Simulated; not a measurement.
# KF: a two-dimensional strain map

This session takes KF and sets out to strain the cell in the xy plane and along z independently.

Computed with an electronic-structure code (DFT r2SCAN, scalar-relativistic, plane waves, PAW, unless a step's input says otherwise).

### 1 The starting structure

The structure is cubic, space group Fm-3m (No. 225). Conventional cell: a = 5.347 Å, b = 5.347 Å, c = 5.347 Å, α = 90.00°, β = 90.00°, γ = 90.00°. Around K (site symmetry m-3m) lie 6 F at 2.67 Å. F (site symmetry m-3m) is surrounded by 6 K at 2.67 Å.

Structure file:

```
K F
1.0
     0.00000    2.67350    2.67350
     2.67350    0.00000    2.67350
     2.67350    2.67350    0.00000
K F
1 1
Direct
  0.00000 0.00000 0.00000
  0.50000 0.50000 0.50000
```

No relaxation comes first: the listed cell is the starting point.

### 2 Zero of energy

Reference values: F = -2355.1906 eV; pressure -0.55 GPa; largest force 0.000 eV/Å; gap on the mesh 6.82 eV. It was computed beforehand with the settings of the runs below.

### 3 Setting up a two-dimensional strain map

The cell is strained by p along both x and y and by q along z, with fractional coordinates fixed.

### 4 Point p = -0.030, q = -0.030

The input, input.yaml:

```yaml
crystal:
  lattice:
    - [0.0, 2.593295, 2.593295]
    - [2.593295, 0.0, 2.593295]
    - [2.593295, 2.593295, 0.0]
  atoms:
    - { symbol: K, position: [0.0, 0.0, 0.0] }
    - { symbol: F, position: [0.5, 0.5, 0.5] }
basis:
  ecutwfc: 500
kpoints:
  mp_grid: { grid: [8, 8, 8] }
hamiltonian:
  xc: r2scan
scf:
  occupations: { method: gaussian, width: 0.05 }
output:
  forces: true
  stress: true
  eigenvalues: true
```

Command:

```console
$ dft run input.yaml --threads 1 --pin off --max-ram 2560MiB --backend cpu --events-out ev --progress --plain --runs-dir out
```

The log of the run (excerpt; [...] marks lines left out):

```text
Warning: RAYON_NUM_THREADS=1 ignored (pool sized by the plan → 1); use --threads N
[...]
Pseudopotentials: kind: paw
Pseudopotential: K, paw, valence charge 9, recommended cutoff 500 eV (meta_gga), K.paw
Pseudopotential: F, paw, valence charge 7, recommended cutoff 500 eV (meta_gga), F.paw
Functional definition: r2SCAN
[...]
Crystal: 2 atoms, lattice volume = 34.881 Å³
Basis set: ecut = 500 eV, 893 PW (Γ), exchange–correlation on 108×108×108 points (64 copies of the dense FFT grid, shifted against one another)
Bands: 12, of which v1, the nominal top of the filled ones, is band 8 counted from 1 (7 counted from 0)
Symmetry: 48 space group operations
Space group: Fm-3m (ITA 225), of the structure as read, at distance tolerance 3.3e-5 Å
[...]
SCF converged after 6 iterations
Free energy (F): -2355.166452 eV
[...]
E sigma→0 (E₀):  -2355.166452 eV
Fermi energy:    5.233913 eV
[...]
--- Forces (eV/Å), atoms counted from 1 ---
  atom   1  K     -0.00000000     0.00000000     0.00000000
  atom   2  F      0.00000000    -0.00000000     0.00000000
[...]
--- Stress (GPa, compression-positive) ---
        3.198437      -0.000000       0.000000
        0.000000       3.198437       0.000000
        0.000000      -0.000000       3.198437
  P = ⅓ Tr σ = 3.1984 GPa (31.984 kbar)
--- Band table (eV; the first three rows and the last of 29) ---
  k-point 0: bands = ["-25.2385", "-18.2669", "-7.6415", "-7.6415", "-7.6415", "1.5656", "1.5656", "1.5656", "8.9018", "13.2647", "13.2647", "13.2647"]
[...]
```

Wall time 1.8 s (1 thread of Arm Neoverse V2, shared host); peak memory 0.33 GiB.

### 5 Point p = -0.030, q = 0.000

Changes to input.yaml since step 4:

```diff
@@ -2,4 +2,4 @@
   lattice:
-    - [0.0, 2.593295, 2.593295]
-    - [2.593295, 0.0, 2.593295]
+    - [0.0, 2.593295, 2.6735]
+    - [2.593295, 0.0, 2.6735]
     - [2.593295, 2.593295, 0.0]
```

Command:

```console
$ dft run input.yaml --threads 1 --pin off --max-ram 2560MiB --backend cpu --events-out ev --progress --plain --runs-dir out
```

The log of the run (excerpt; [...] marks lines left out):

```text
Warning: RAYON_NUM_THREADS=1 ignored (pool sized by the plan → 1); use --threads N
[...]
[... 4 set-up lines as earlier in the session ...]
[...]
Crystal: 2 atoms, lattice volume = 35.960 Å³
[...]
  atom   1  K     -0.00000000     0.00000000     0.00000000
  atom   2  F      0.00000000    -0.00000000    -0.00000000
[...]
--- Stress (GPa, compression-positive) ---
        2.639796       0.000000       0.000000
        0.000000       2.639796       0.000000
        0.000000       0.000000       0.319368
  P = ⅓ Tr σ = 1.8663 GPa (18.663 kbar)
--- Band table (eV; the first three rows and the last of 59) ---
  k-point 0: bands = ["-25.5424", "-18.4841", "-7.9821", "-7.9730", "-7.9730", "1.2985", "1.3549", "1.3549", "8.4857", "12.8360", "13.0224", "13.0224"]
[...]
```

It took 3.5 s on 1 thread of Arm Neoverse V2, shared host; peak memory 0.38 GiB.

### 6 p = -0.030, q = 0.030

Changes to input.yaml since step 5:

```diff
@@ -2,4 +2,4 @@
   lattice:
-    - [0.0, 2.593295, 2.6735]
-    - [2.593295, 0.0, 2.6735]
+    - [0.0, 2.593295, 2.753705]
+    - [2.593295, 0.0, 2.753705]
     - [2.593295, 2.593295, 0.0]
```

Command:

```console
$ dft run input.yaml --threads 1 --pin off --max-ram 2560MiB --backend cpu --events-out ev --progress --plain --runs-dir out
```

The log of the run (excerpt; [...] marks lines left out):

```text
Warning: RAYON_NUM_THREADS=1 ignored (pool sized by the plan → 1); use --threads N
[...]
[... 4 set-up lines as earlier in the session ...]
[...]
Crystal: 2 atoms, lattice volume = 37.038 Å³
[...]
  atom   1  K     -0.00000000    -0.00000000     0.00000000
  atom   2  F      0.00000000    -0.00000000     0.00000000
[...]
--- Stress (GPa, compression-positive) ---
        2.152105       0.000000       0.000000
        0.000000       2.152105       0.000000
        0.000000       0.000000      -1.577855
  P = ⅓ Tr σ = 0.9088 GPa (9.088 kbar)
--- Band table (eV; the first three rows and the last of 59) ---
  k-point 0: bands = ["-25.8272", "-18.6872", "-8.3065", "-8.2790", "-8.2790", "1.0608", "1.1544", "1.1544", "8.0870", "12.4416", "12.8027", "12.8027"]
[...]
```

Wall time 3.4 s (1 thread of Arm Neoverse V2, shared host); peak memory 0.38 GiB.

### 7 Point p = 0.000, q = -0.030

Changes to input.yaml since step 6:

```diff
@@ -2,5 +2,5 @@
   lattice:
-    - [0.0, 2.593295, 2.753705]
-    - [2.593295, 0.0, 2.753705]
-    - [2.593295, 2.593295, 0.0]
+    - [0.0, 2.6735, 2.593295]
+    - [2.6735, 0.0, 2.593295]
+    - [2.6735, 2.6735, 0.0]
   atoms:
```

Command:

```console
$ dft run input.yaml --threads 1 --pin off --max-ram 2560MiB --backend cpu --events-out ev --progress --plain --runs-dir out
```

The log of the run (excerpt; [...] marks lines left out):

```text
[...]
SCF converged after 6 iterations
Free energy (F): -2355.185757 eV
[...]
E sigma→0 (E₀):  -2355.185757 eV
Fermi energy:    4.623484 eV
[...]
--- Forces (eV/Å), atoms counted from 1 ---
  atom   1  K     -0.00000000     0.00000000     0.00000000
  atom   2  F      0.00000000    -0.00000000    -0.00000000
[...]
--- Stress (GPa, compression-positive) ---
       -0.114974       0.000000      -0.000000
        0.000000      -0.114974       0.000000
       -0.000000       0.000000       2.084741
  P = ⅓ Tr σ = 0.6183 GPa (6.183 kbar)
--- Band table (eV; the first three rows and the last of 59) ---
  k-point 0: bands = ["-25.8441", "-18.6903", "-8.3066", "-8.3066", "-8.3004", "1.0965", "1.0965", "1.1530", "8.0939", "12.5988", "12.5988", "12.7756"]
[...]
```

Wall time 3.1 s (1 thread of Arm Neoverse V2, shared host); peak memory 0.39 GiB.

### 8 Point p = 0.000, q = 0.030

Changes to input.yaml since step 7:

```diff
@@ -2,4 +2,4 @@
   lattice:
-    - [0.0, 2.6735, 2.593295]
-    - [2.6735, 0.0, 2.593295]
+    - [0.0, 2.6735, 2.753705]
+    - [2.6735, 0.0, 2.753705]
     - [2.6735, 2.6735, 0.0]
```

Command:

```console
$ dft run input.yaml --threads 1 --pin off --max-ram 2560MiB --backend cpu --events-out ev --progress --plain --runs-dir out
```

The log of the run (excerpt; [...] marks lines left out):

```text
Warning: RAYON_NUM_THREADS=1 ignored (pool sized by the plan → 1); use --threads N
[...]
[... 4 set-up lines as earlier in the session ...]
[...]
Crystal: 2 atoms, lattice volume = 39.365 Å³
[...]
  atom   1  K     -0.00000000    -0.00000000     0.00000000
  atom   2  F      0.00000000     0.00000000     0.00000000
[...]
--- Stress (GPa, compression-positive) ---
       -0.925348       0.000000       0.000000
        0.000000      -0.925348      -0.000000
        0.000000       0.000000      -2.264219
  P = ⅓ Tr σ = -1.3716 GPa (-13.716 kbar)
--- Band table (eV; the first three rows and the last of 59) ---
  k-point 0: bands = ["-26.4241", "-19.0689", "-8.9388", "-8.9234", "-8.9234", "0.6819", "0.7193", "0.7193", "7.3677", "11.9715", "12.1375", "12.1375"]
[...]
```

It took 3.3 s on 1 thread of Arm Neoverse V2, shared host; peak memory 0.4 GiB.

### 9 At p = 0.030, q = -0.030

Changes to input.yaml since step 8:

```diff
@@ -2,5 +2,5 @@
   lattice:
-    - [0.0, 2.6735, 2.753705]
-    - [2.6735, 0.0, 2.753705]
-    - [2.6735, 2.6735, 0.0]
+    - [0.0, 2.753705, 2.593295]
+    - [2.753705, 0.0, 2.593295]
+    - [2.753705, 2.753705, 0.0]
   atoms:
```

Command:

```console
$ dft run input.yaml --threads 1 --pin off --max-ram 2560MiB --backend cpu --events-out ev --progress --plain --runs-dir out
```

The log of the run (excerpt; [...] marks lines left out):

```text
[...]
SCF converged after 6 iterations
Free energy (F): -2355.168116 eV
[...]
E sigma→0 (E₀):  -2355.168116 eV
Fermi energy:    4.070053 eV
[...]
--- Forces (eV/Å), atoms counted from 1 ---
  atom   1  K     -0.00000000     0.00000000    -0.00000000
  atom   2  F      0.00000000    -0.00000000     0.00000000
[...]
--- Stress (GPa, compression-positive) ---
       -2.213068       0.000000       0.000000
        0.000000      -2.213068       0.000000
        0.000000       0.000000       1.119437
  P = ⅓ Tr σ = -1.1022 GPa (-11.022 kbar)
--- Band table (eV; the first three rows and the last of 59) ---
  k-point 0: bands = ["-26.4062", "-19.0673", "-8.9179", "-8.9179", "-8.9004", "0.6828", "0.6828", "0.7765", "7.3637", "11.9987", "11.9987", "12.3235"]
[...]
```

It took 3.3 s on 1 thread of Arm Neoverse V2, shared host; peak memory 0.4 GiB.

### 10 p = 0.030, q = 0.000

Changes to input.yaml since step 9:

```diff
@@ -2,4 +2,4 @@
   lattice:
-    - [0.0, 2.753705, 2.593295]
-    - [2.753705, 0.0, 2.593295]
+    - [0.0, 2.753705, 2.6735]
+    - [2.753705, 0.0, 2.6735]
     - [2.753705, 2.753705, 0.0]
```

Command:

```console
$ dft run input.yaml --threads 1 --pin off --max-ram 2560MiB --backend cpu --events-out ev --progress --plain --runs-dir out
```

The log of the run (excerpt; [...] marks lines left out):

```text
[...]
SCF converged after 6 iterations
Free energy (F): -2355.166781 eV
[...]
E sigma→0 (E₀):  -2355.166781 eV
Fermi energy:    3.787033 eV
[...]
--- Forces (eV/Å), atoms counted from 1 ---
  atom   1  K     -0.00000000     0.00000000     0.00000000
  atom   2  F      0.00000000     0.00000000     0.00000000
[...]
--- Stress (GPa, compression-positive) ---
       -2.560253       0.000000       0.000000
        0.000000      -2.560253       0.000000
        0.000000       0.000000      -1.301735
  P = ⅓ Tr σ = -2.1407 GPa (-21.407 kbar)
--- Band table (eV; the first three rows and the last of 59) ---
  k-point 0: bands = ["-26.7022", "-19.2430", "-9.2293", "-9.2293", "-9.2160", "0.5059", "0.5059", "0.5432", "7.0309", "11.7564", "11.7564", "11.9139"]
[...]
```

Wall time 3.3 s (1 thread of Arm Neoverse V2, shared host); peak memory 0.4 GiB.

### 11 At p = 0.030, q = 0.030

Changes to input.yaml since step 10:

```diff
@@ -2,4 +2,4 @@
   lattice:
-    - [0.0, 2.753705, 2.6735]
-    - [2.753705, 0.0, 2.6735]
+    - [0.0, 2.753705, 2.753705]
+    - [2.753705, 0.0, 2.753705]
     - [2.753705, 2.753705, 0.0]
```

Command:

```console
$ dft run input.yaml --threads 1 --pin off --max-ram 2560MiB --backend cpu --events-out ev --progress --plain --runs-dir out
```

The log of the run (excerpt; [...] marks lines left out):

```text
[...]
SCF converged after 6 iterations
Free energy (F): -2355.150544 eV
[...]
E sigma→0 (E₀):  -2355.150544 eV
Fermi energy:    3.524558 eV
[...]
--- Forces (eV/Å), atoms counted from 1 ---
  atom   1  K     -0.00000000     0.00000000    -0.00000000
  atom   2  F      0.00000000     0.00000000    -0.00000000
[...]
--- Stress (GPa, compression-positive) ---
       -2.859189      -0.000000      -0.000000
       -0.000000      -2.859189       0.000000
        0.000000       0.000000      -2.859189
  P = ⅓ Tr σ = -2.8592 GPa (-28.592 kbar)
--- Band table (eV; the first three rows and the last of 29) ---
  k-point 0: bands = ["-26.9784", "-19.4079", "-9.5167", "-9.5167", "-9.5167", "0.3377", "0.3377", "0.3377", "6.7110", "11.5370", "11.5370", "11.5370"]
[...]
```

It took 2 s on 1 thread of Arm Neoverse V2, shared host; peak memory 0.37 GiB.

### 12 Point p = -0.030, q = -0.015

Changes to input.yaml since step 11:

```diff
@@ -2,5 +2,5 @@
   lattice:
-    - [0.0, 2.753705, 2.753705]
-    - [2.753705, 0.0, 2.753705]
-    - [2.753705, 2.753705, 0.0]
+    - [0.0, 2.593295, 2.6333975]
+    - [2.593295, 0.0, 2.6333975]
+    - [2.593295, 2.593295, 0.0]
   atoms:
@@ -20 +20,5 @@
   eigenvalues: true
+  write_density: true
+  write_potential: true
+  elf: true
+  volumetric_format: npy
```

Command:

```console
$ dft run input.yaml --threads 1 --pin off --max-ram 2560MiB --backend cpu --events-out ev --progress --plain --runs-dir out
```

The log of the run (excerpt; [...] marks lines left out):

```text
[...]
SCF converged after 6 iterations
Free energy (F): -2355.174452 eV
[...]
E sigma→0 (E₀):  -2355.174452 eV
Fermi energy:    5.075456 eV
[...]
--- Forces (eV/Å), atoms counted from 1 ---
  atom   1  K     -0.00000000    -0.00000000     0.00000000
  atom   2  F      0.00000000     0.00000000     0.00000000
[...]
--- Stress (GPa, compression-positive) ---
        2.909805       0.000000       0.000000
        0.000000       2.909805       0.000000
        0.000000       0.000000       1.615144
  P = ⅓ Tr σ = 2.4783 GPa (24.783 kbar)
--- Band table (eV; the first three rows and the last of 59) ---
  k-point 0: bands = ["-25.3929", "-18.3774", "-7.8137", "-7.8107", "-7.8107", "1.4279", "1.4589", "1.4589", "8.6917", "13.0458", "13.1406", "13.1406"]
[...]
```

Wall time 3.9 s (1 thread of Arm Neoverse V2, shared host); peak memory 0.37 GiB.

The maps below are laid out on this run's own conventional cell (a, b, c = 3.667, 3.667, 5.267 Å).

Density in a lattice plane of the grid's cell (edges 3.67 and 5.27 Å, at 0.000 of the third edge), which holds K and F.

Ten even steps from '0' (0.01 e/Å³) to '9' (12.75 e/Å³):
```
3321000000000123
2210000000000012
0000000000000000
0000000000000000
0000000000000000
0000000000000000
0000000000000000
2110000000000011
7520000000000025
9831000000000138
7520000000000025
2110000000000011
0000000000000000
0000000000000000
0000000000000000
0000000000000000
0000000000000000
2210000000000012
3321000000000123
3321000000000123
```
Columns run along the first of these edges and rows up along the second, over one cell in 16 and 20 even steps from the bottom left corner. Atoms in the plane (fractional): K at (0.00, 0.00), F at (0.00, 0.50).

ELF in the same plane.

Ten even steps from '0' (0.00) to '9' (0.87):
```
7899840000048998
9999730000037999
9987410000014789
4432100000001234
0000000000000000
3221100000001122
8775310000013577
9987520000025789
7898630000036898
4689730000037986
7898630000036898
9987520000025789
8775310000013577
3221100000001122
0000000000000000
4432100000001234
9987410000014789
9999730000037999
7899840000048998
5799851000158997
```
Columns run along the first of these edges and rows up along the second, over one cell in 16 and 20 even steps from the bottom left corner. Atoms in the plane (fractional): K at (0.00, 0.00), F at (0.00, 0.50).

Both are smooth fields of the valence electrons: close to the nuclei they are not physical.

Maxima of ELF outside the ion cores: 0.82 in the shell around F, 0.6 Å from F.

### 13 p = -0.030, q = 0.015

Changes to input.yaml since step 12:

```diff
@@ -2,4 +2,4 @@
   lattice:
-    - [0.0, 2.593295, 2.6333975]
-    - [2.593295, 0.0, 2.6333975]
+    - [0.0, 2.593295, 2.7136025]
+    - [2.593295, 0.0, 2.7136025]
     - [2.593295, 2.593295, 0.0]
@@ -20,5 +20 @@
   eigenvalues: true
-  write_density: true
-  write_potential: true
-  elf: true
-  volumetric_format: npy
```

Command:

```console
$ dft run input.yaml --threads 1 --pin off --max-ram 2560MiB --backend cpu --events-out ev --progress --plain --runs-dir out
```

The log of the run (excerpt; [...] marks lines left out):

```text
[...]
SCF converged after 6 iterations
Free energy (F): -2355.176882 eV
[...]
E sigma→0 (E₀):  -2355.176882 eV
Fermi energy:    4.768820 eV
[...]
--- Forces (eV/Å), atoms counted from 1 ---
  atom   1  K     -0.00000000     0.00000000     0.00000000
  atom   2  F      0.00000000     0.00000000     0.00000000
[...]
--- Stress (GPa, compression-positive) ---
        2.387615       0.000000       0.000000
        0.000000       2.387615       0.000000
        0.000000       0.000000      -0.732446
  P = ⅓ Tr σ = 1.3476 GPa (13.476 kbar)
--- Band table (eV; the first three rows and the last of 59) ---
  k-point 0: bands = ["-25.6871", "-18.5873", "-8.1464", "-8.1290", "-8.1290", "1.1765", "1.2534", "1.2534", "8.2840", "12.6348", "12.9099", "12.9099"]
[...]
```

Run time: 3.5 s. Hardware: 1 thread of Arm Neoverse V2, shared host; peak memory 0.38 GiB.

### 14 p = -0.015, q = -0.030

Changes to input.yaml since step 13:

```diff
@@ -2,5 +2,5 @@
   lattice:
-    - [0.0, 2.593295, 2.7136025]
-    - [2.593295, 0.0, 2.7136025]
-    - [2.593295, 2.593295, 0.0]
+    - [0.0, 2.6333975, 2.593295]
+    - [2.6333975, 0.0, 2.593295]
+    - [2.6333975, 2.6333975, 0.0]
   atoms:
```

Command:

```console
$ dft run input.yaml --threads 1 --pin off --max-ram 2560MiB --backend cpu --events-out ev --progress --plain --runs-dir out
```

The log of the run (excerpt; [...] marks lines left out):

```text
[...]
SCF converged after 6 iterations
Free energy (F): -2355.181663 eV
[...]
E sigma→0 (E₀):  -2355.181663 eV
Fermi energy:    4.921239 eV
[...]
--- Forces (eV/Å), atoms counted from 1 ---
  atom   1  K     -0.00000000     0.00000000     0.00000000
  atom   2  F      0.00000000     0.00000000     0.00000000
[...]
--- Stress (GPa, compression-positive) ---
        1.360570       0.000000       0.000000
        0.000000       1.360570       0.000000
        0.000000       0.000000       2.622055
  P = ⅓ Tr σ = 1.7811 GPa (17.811 kbar)
--- Band table (eV; the first three rows and the last of 59) ---
  k-point 0: bands = ["-25.5468", "-18.4850", "-7.9810", "-7.9810", "-7.9788", "1.3234", "1.3234", "1.3546", "8.4879", "12.9230", "12.9230", "13.0152"]
[...]
```

Wall time 3.4 s (1 thread of Arm Neoverse V2, shared host); peak memory 0.37 GiB.

### 15 Point p = -0.015, q = 0.000

Changes to input.yaml since step 14:

```diff
@@ -2,4 +2,4 @@
   lattice:
-    - [0.0, 2.6333975, 2.593295]
-    - [2.6333975, 0.0, 2.593295]
+    - [0.0, 2.6333975, 2.6735]
+    - [2.6333975, 0.0, 2.6735]
     - [2.6333975, 2.6333975, 0.0]
```

Command:

```console
$ dft run input.yaml --threads 1 --pin off --max-ram 2560MiB --backend cpu --events-out ev --progress --plain --runs-dir out
```

The log of the run (excerpt; [...] marks lines left out):

```text
[...]
SCF converged after 6 iterations
Free energy (F): -2355.189679 eV
[...]
E sigma→0 (E₀):  -2355.189679 eV
Fermi energy:    4.608751 eV
[...]
--- Forces (eV/Å), atoms counted from 1 ---
  atom   1  K     -0.00000000     0.00000000    -0.00000000
  atom   2  F      0.00000000    -0.00000000     0.00000000
[...]
--- Stress (GPa, compression-positive) ---
        0.869163       0.000000       0.000000
        0.000000       0.869163       0.000000
        0.000000       0.000000      -0.130733
  P = ⅓ Tr σ = 0.5359 GPa (5.359 kbar)
--- Band table (eV; the first three rows and the last of 59) ---
  k-point 0: bands = ["-25.8486", "-18.6910", "-8.3122", "-8.3070", "-8.3070", "1.0962", "1.1216", "1.1216", "8.0957", "12.5916", "12.6809", "12.6809"]
[...]
```

Wall time 3.2 s (1 thread of Arm Neoverse V2, shared host); peak memory 0.39 GiB.

### 16 At p = -0.015, q = 0.030

Changes to input.yaml since step 15:

```diff
@@ -2,4 +2,4 @@
   lattice:
-    - [0.0, 2.6333975, 2.6735]
-    - [2.6333975, 0.0, 2.6735]
+    - [0.0, 2.6333975, 2.753705]
+    - [2.6333975, 0.0, 2.753705]
     - [2.6333975, 2.6333975, 0.0]
```

Command:

```console
$ dft run input.yaml --threads 1 --pin off --max-ram 2560MiB --backend cpu --events-out ev --progress --plain --runs-dir out
```

The log of the run (excerpt; [...] marks lines left out):

```text
[...]
SCF converged after 6 iterations
Free energy (F): -2355.182053 eV
[...]
E sigma→0 (E₀):  -2355.182053 eV
Fermi energy:    4.324604 eV
[...]
--- Forces (eV/Å), atoms counted from 1 ---
  atom   1  K     -0.00000000     0.00000000     0.00000000
  atom   2  F      0.00000000     0.00000000     0.00000000
[...]
--- Stress (GPa, compression-positive) ---
        0.442496       0.000000       0.000000
        0.000000       0.442496       0.000000
        0.000000       0.000000      -1.933294
  P = ⅓ Tr σ = -0.3494 GPa (-3.494 kbar)
--- Band table (eV; the first three rows and the last of 59) ---
  k-point 0: bands = ["-26.1311", "-18.8839", "-8.6298", "-8.6079", "-8.6079", "0.8667", "0.9295", "0.9295", "7.7194", "12.2018", "12.4615", "12.4615"]
[...]
```

Run time: 3.2 s. Hardware: 1 thread of Arm Neoverse V2, shared host; peak memory 0.39 GiB.

### 17 At p = 0.000, q = -0.015

Changes to input.yaml since step 16:

```diff
@@ -2,5 +2,5 @@
   lattice:
-    - [0.0, 2.6333975, 2.753705]
-    - [2.6333975, 0.0, 2.753705]
-    - [2.6333975, 2.6333975, 0.0]
+    - [0.0, 2.6735, 2.6333975]
+    - [2.6735, 0.0, 2.6333975]
+    - [2.6735, 2.6735, 0.0]
   atoms:
```

Command:

```console
$ dft run input.yaml --threads 1 --pin off --max-ram 2560MiB --backend cpu --events-out ev --progress --plain --runs-dir out
```

The log of the run (excerpt; [...] marks lines left out):

```text
Warning: RAYON_NUM_THREADS=1 ignored (pool sized by the plan → 1); use --threads N
[...]
[... 4 set-up lines as earlier in the session ...]
[...]
Crystal: 2 atoms, lattice volume = 37.645 Å³
[...]
  atom   1  K     -0.00000000     0.00000000    -0.00000000
  atom   2  F      0.00000000    -0.00000000    -0.00000000
[...]
--- Stress (GPa, compression-positive) ---
       -0.340193       0.000000       0.000000
        0.000000      -0.340193       0.000000
        0.000000       0.000000       0.632523
  P = ⅓ Tr σ = -0.0160 GPa (-0.160 kbar)
--- Band table (eV; the first three rows and the last of 59) ---
  k-point 0: bands = ["-25.9965", "-18.7897", "-8.4703", "-8.4703", "-8.4658", "0.9986", "0.9986", "1.0240", "7.9070", "12.4748", "12.4748", "12.5618"]
[...]
```

Wall time 3.1 s (1 thread of Arm Neoverse V2, shared host); peak memory 0.39 GiB.

(Continued in part 2 of 2.)
